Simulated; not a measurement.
**SrTe: single points about a listed cell**

Aim: see how energy, forces, stress and gap of SrTe answer to random distortions, further strains and shifts, swapped elements, distortions that keep the symmetry, other functionals. Nothing is relaxed unless a step says so.

Computed with an electronic-structure code (DFT PBE, scalar-relativistic, plane waves, PAW, unless a step's input says otherwise).

## Step 1: The system as given

The structure is cubic, space group Pm-3m (No. 221). Conventional cell: a = 4.088 Å, b = 4.088 Å, c = 4.088 Å, α = 90.00°, β = 90.00°, γ = 90.00°. Sr (site symmetry m-3m) has 8 Te at 3.54 Å as nearest neighbours. Te (site symmetry m-3m) is surrounded by 8 Sr at 3.54 Å.

Structure file:

```cif
data_structure
_symmetry_space_group_name_H-M 'P 1'
_symmetry_Int_Tables_number 1
_cell_length_a 4.0879
_cell_length_b 4.0879
_cell_length_c 4.0879
_cell_angle_alpha 90.000
_cell_angle_beta 90.000
_cell_angle_gamma 90.000
_cell_volume 68.31
loop_
_atom_site_label
_atom_site_type_symbol
_atom_site_fract_x
_atom_site_fract_y
_atom_site_fract_z
_atom_site_occupancy
Sr1 Sr 0.00000 0.00000 0.00000 1
Te1 Te 0.50000 0.50000 0.50000 1
```

The structure comes from the Materials Project (structure only).

## Step 2: A distortion that keeps the symmetry

What differs from the listed cell: strain xx, yy, zz, yz, xz, xy = +0.2, +0.2, +0.2, +0.0, +0.0, +0.0 %.

Contents of input.yaml:

```yaml
crystal:
  lattice:
    - [4.0956012821, 0.0, 0.0]
    - [0.0, 4.0956012821, 0.0]
    - [0.0, 0.0, 4.0956012821]
  atoms:
    - { symbol: Sr, position: [0.0, 0.0, 0.0] }
    - { symbol: Te, position: [0.5, 0.5, 0.5] }
basis:
  ecutwfc: 420
kpoints:
  mp_grid: { grid: [10, 10, 10] }
hamiltonian:
  xc: pbe
scf:
  occupations: { method: gaussian, width: 0.05 }
output:
  forces: true
  stress: true
  eigenvalues: true
```

Launch:

```bash
$ dft run input.yaml --threads 1 --pin off --max-ram 1331MiB --backend cpu --events-out ev --progress --plain --runs-dir out
```

The log of the run, cut to the lines that bear on the results:

```text
Warning: RAYON_NUM_THREADS=1 ignored (pool sized by the plan → 1); use --threads N
[...]
Pseudopotentials: kind: paw
Pseudopotential: Sr, paw, valence charge 10, recommended cutoff 420 eV (normal), Sr.paw
Pseudopotential: Te, paw, valence charge 16, recommended cutoff 420 eV (normal), Te.paw
Functional definition: PBE
[...]
Crystal: 2 atoms, lattice volume = 68.699 Å³
Basis set: ecut = 420 eV, 1357 PW (Γ), exchange–correlation on 60×60×60 points (8 copies of the dense FFT grid, shifted against one another)
Bands: 17, of which v1, the nominal top of the filled ones, is band 13 counted from 1 (12 counted from 0)
Symmetry: 48 space group operations
Space group: Pm-3m (ITA 221), of the structure as read, at distance tolerance 4.1e-5 Å
k-points: 56 of 1000
[...]
SCF iter   1: F=—  HF=-10527.195350 eV  |F-HF|=—  |Δ(HF+E_count)|=         —  Δρ=1.15e-3  dr2=5.26e-4  ethr=1.77e-3  ⟨swp⟩=9.4  Hψ=6257  notcnv=0
[...]
SCF iter   6: F=-10527.197956 eV  HF=-10527.197956 eV  |F-HF|=2.59e-9  |Δ(HF+E_count)|=   7.40e-8  Δρ=1.65e-6  dr2=1.40e-9  ethr=3.85e-10  ⟨swp⟩=7.9  Hψ=5021  notcnv=0
[...]
SCF converged after 6 iterations
Free energy (F): -10527.197956 eV
[...]
E sigma→0 (E₀):  -10527.197956 eV
Fermi energy:    8.868926 eV
[...]
--- Forces (eV/Å), atoms counted from 1 ---
  atom   1  Sr    -0.00000000     0.00000000     0.00000000
  atom   2  Te     0.00000000     0.00000000     0.00000000
[...]
--- Stress (GPa, compression-positive) ---
       -0.276574       0.000000       0.000000
        0.000000      -0.276574       0.000000
        0.000000       0.000000      -0.276574
  P = ⅓ Tr σ = -0.2766 GPa (-2.766 kbar)
--- Band table (eV; the first three rows and the last of 56) ---
  k-point 0: bands = ["-27.3576", "-27.3015", "-27.3015", "-27.3015", "-27.2989", "-27.2989", "-9.2869", "-9.2869", "-9.2869", "-2.3953", "7.9086", "7.9086", "7.9086", "9.5772", "9.5772", "10.2928", "13.2704"]
[...]
```

It took 7.3 s on 1 thread of an x86-64 CPU, shared host; peak memory 0.38 GiB.

## Step 3: A change within a subgroup

The change: strain xx, yy, zz, yz, xz, xy = +3.3, +0.3, +3.3, +0.0, +0.0, +0.0 %; atoms moved by 0.10 Å root mean square, at most 0.10 Å.

Contents of input.yaml:

```yaml
crystal:
  lattice:
    - [4.2219178865, 0.0, 0.0]
    - [0.0, 4.0992804065, 0.0]
    - [0.0, 0.0, 4.2219178865]
  atoms:
    - { symbol: Sr, position: [0.0, 0.0244623422, 0.0] }
    - { symbol: Te, position: [0.5, 0.4755376578, 0.5] }
basis:
  ecutwfc: 420
kpoints:
  mp_grid: { grid: [10, 10, 10] }
hamiltonian:
  xc: pbe
scf:
  occupations: { method: gaussian, width: 0.05 }
output:
  forces: true
  stress: true
  eigenvalues: true
```

Launch:

```bash
$ dft run input.yaml --threads 1 --pin off --max-ram 1331MiB --backend cpu --events-out ev --progress --plain --runs-dir out
```

The log of the run, cut to the lines that bear on the results:

```text
Warning: RAYON_NUM_THREADS=1 ignored (pool sized by the plan → 1); use --threads N
[...]
[... 4 set-up lines as earlier in the session ...]
[...]
Crystal: 2 atoms, lattice volume = 73.068 Å³
Basis set: ecut = 420 eV, 1401 PW (Γ), exchange–correlation on 60×60×60 points (8 copies of the dense FFT grid, shifted against one another)
Bands: 17, of which v1, the nominal top of the filled ones, is band 13 counted from 1 (12 counted from 0)
Symmetry: 8 space group operations
Space group: P4mm (ITA 99), of the structure as read, at distance tolerance 4.2e-5 Å
k-points: 126 of 1000 (time reversal used)
[...]
SCF iter   1: F=—  HF=-10527.138948 eV  |F-HF|=—  |Δ(HF+E_count)|=         —  Δρ=1.21e-3  dr2=8.23e-4  ethr=1.77e-3  ⟨swp⟩=9.5  Hψ=14212  notcnv=0
[...]
SCF iter   6: F=-10527.141873 eV  HF=-10527.141873 eV  |F-HF|=2.34e-9  |Δ(HF+E_count)|=   1.91e-7  Δρ=3.96e-6  dr2=1.57e-8  ethr=3.85e-10  ⟨swp⟩=7.9  Hψ=11462  notcnv=0
[...]
SCF converged after 6 iterations
Free energy (F): -10527.141873 eV
[...]
E sigma→0 (E₀):  -10527.141873 eV
Fermi energy:    8.172875 eV
[...]
--- Forces (eV/Å), atoms counted from 1 ---
  atom   1  Sr     0.00000000    -0.10917337     0.00000000
  atom   2  Te     0.00000000     0.10911696     0.00000000
[...]
--- Stress (GPa, compression-positive) ---
       -2.731343      -0.000000       0.000000
       -0.000000      -0.152234       0.000000
        0.000000       0.000000      -2.731343
  P = ⅓ Tr σ = -1.8716 GPa (-18.716 kbar)
--- Band table (eV; the first three rows and the last of 126) ---
  k-point 0: bands = ["-28.2008", "-27.9746", "-27.9713", "-27.9641", "-27.9641", "-27.9589", "-10.1338", "-10.1233", "-10.1233", "-2.8991", "7.0793", "7.0793", "7.3017", "8.9421", "9.0141", "9.4074", "12.2819"]
[...]
```

Wall time 23 s (1 thread of an x86-64 CPU, shared host); peak memory 0.47 GiB.

## Step 4: Substitution of an element, cell strained: Te → O, first probe

Against the listed cell: O takes all sites of Te, and lengths are scaled by 0.870 as a first guess of the size; strain xx, yy, zz, yz, xz, xy = +0.7, +0.7, +0.7, +0.0, +0.0, +0.0 %.

Contents of input.yaml:

```yaml
crystal:
  lattice:
    - [3.5811785955, 0.0, 0.0]
    - [0.0, 3.5811785955, 0.0]
    - [0.0, 0.0, 3.5811785955]
  atoms:
    - { symbol: Sr, position: [0.0, 0.0, 0.0] }
    - { symbol: O, position: [0.5, 0.5, 0.5] }
basis:
  ecutwfc: 420
kpoints:
  mp_grid: { grid: [6, 6, 6] }
hamiltonian:
  xc: pbe
scf:
  occupations: { method: gaussian, width: 0.1 }
output:
  forces: true
  stress: true
  eigenvalues: true
```

Launch:

```bash
$ dft run input.yaml --threads 1 --pin off --max-ram 1331MiB --backend cpu --events-out ev --progress --plain --runs-dir out
```

The log of the run, cut to the lines that bear on the results:

```text
[...]
SCF converged after 6 iterations
Free energy (F): -4112.811228 eV
[...]
E sigma→0 (E₀):  -4112.811228 eV
Fermi energy:    6.508934 eV
[...]
--- Forces (eV/Å), atoms counted from 1 ---
  atom   1  Sr    -0.00000000     0.00000000     0.00000000
  atom   2  O      0.00000000     0.00000000    -0.00000000
[...]
--- Stress (GPa, compression-positive) ---
      -14.620617       0.000000       0.000000
        0.000000     -14.620617       0.000000
        0.000000      -0.000000     -14.620617
  P = ⅓ Tr σ = -14.6206 GPa (-146.206 kbar)
--- Band table (eV; the first three rows and the last of 20) ---
  k-point 0: bands = ["-29.2467", "-10.9513", "-10.9513", "-10.9513", "-9.1740", "5.6636", "5.6636", "5.6636", "7.1860", "8.4273", "8.4273", "13.3612"]
[...]
```

It took 1.7 s on 1 thread of an x86-64 CPU, shared host; peak memory 0.29 GiB.

## Step 5: Substitution of an element, cell strained: Te → O

Edit input.yaml of step 4 so:

```diff
@@ -11,3 +11,3 @@
 kpoints:
-  mp_grid: { grid: [6, 6, 6] }
+  mp_grid: { grid: [8, 8, 8] }
 hamiltonian:
@@ -15,3 +15,3 @@
 scf:
-  occupations: { method: gaussian, width: 0.1 }
+  occupations: { method: gaussian, width: 0.02 }
 output:
```

Launch:

```bash
$ dft run input.yaml --threads 1 --pin off --max-ram 1331MiB --backend cpu --events-out ev --progress --plain --runs-dir out
```

The log of the run, cut to the lines that bear on the results:

```text
Warning: RAYON_NUM_THREADS=1 ignored (pool sized by the plan → 1); use --threads N
[...]
[... 2 set-up lines as earlier in the session ...]
Pseudopotential: O, paw, valence charge 6, recommended cutoff 420 eV (normal), O.paw
[... 1 set-up line as earlier in the session ...]
[...]
Crystal: 2 atoms, lattice volume = 45.928 Å³
Basis set: ecut = 420 eV, 895 PW (Γ), exchange–correlation on 48×48×48 points (8 copies of the dense FFT grid, shifted against one another)
Bands: 12, of which v1, the nominal top of the filled ones, is band 8 counted from 1 (7 counted from 0)
[... 1 set-up line as earlier in the session ...]
Space group: Pm-3m (ITA 221), of the structure as read, at distance tolerance 3.6e-5 Å
k-points: 35 of 512
[...]
SCF iter   1: F=—  HF=-4112.810102 eV  |F-HF|=—  |Δ(HF+E_count)|=         —  Δρ=1.25e-3  dr2=1.01e-3  ethr=1.77e-3  ⟨swp⟩=8.5  Hψ=3323  notcnv=0
[...]
SCF iter   6: F=-4112.811721 eV  HF=-4112.811721 eV  |F-HF|=1.13e-9  |Δ(HF+E_count)|=  1.82e-12  Δρ=1.80e-6  dr2=1.56e-9  ethr=2.74e-11  ⟨swp⟩=2.8  Hψ=1660  notcnv=0
[...]
SCF converged after 6 iterations
Free energy (F): -4112.811721 eV
[...]
E sigma→0 (E₀):  -4112.811721 eV
Fermi energy:    6.504111 eV
[...]
--- Forces (eV/Å), atoms counted from 1 ---
  atom   1  Sr    -0.00000000     0.00000000    -0.00000000
  atom   2  O      0.00000000    -0.00000000     0.00000000
[...]
--- Stress (GPa, compression-positive) ---
      -14.616300      -0.000000       0.000000
       -0.000000     -14.616300       0.000000
        0.000000       0.000000     -14.616300
  P = ⅓ Tr σ = -14.6163 GPa (-146.163 kbar)
--- Band table (eV; the first three rows and the last of 35) ---
  k-point 0: bands = ["-29.2462", "-10.9508", "-10.9508", "-10.9508", "-9.1757", "5.6620", "5.6620", "5.6620", "7.1856", "8.4274", "8.4274", "13.3615"]
[...]
```

Wall time 1.8 s (1 thread of an x86-64 CPU, shared host); peak memory 0.3 GiB.

(Continued in part 2 of 2.)
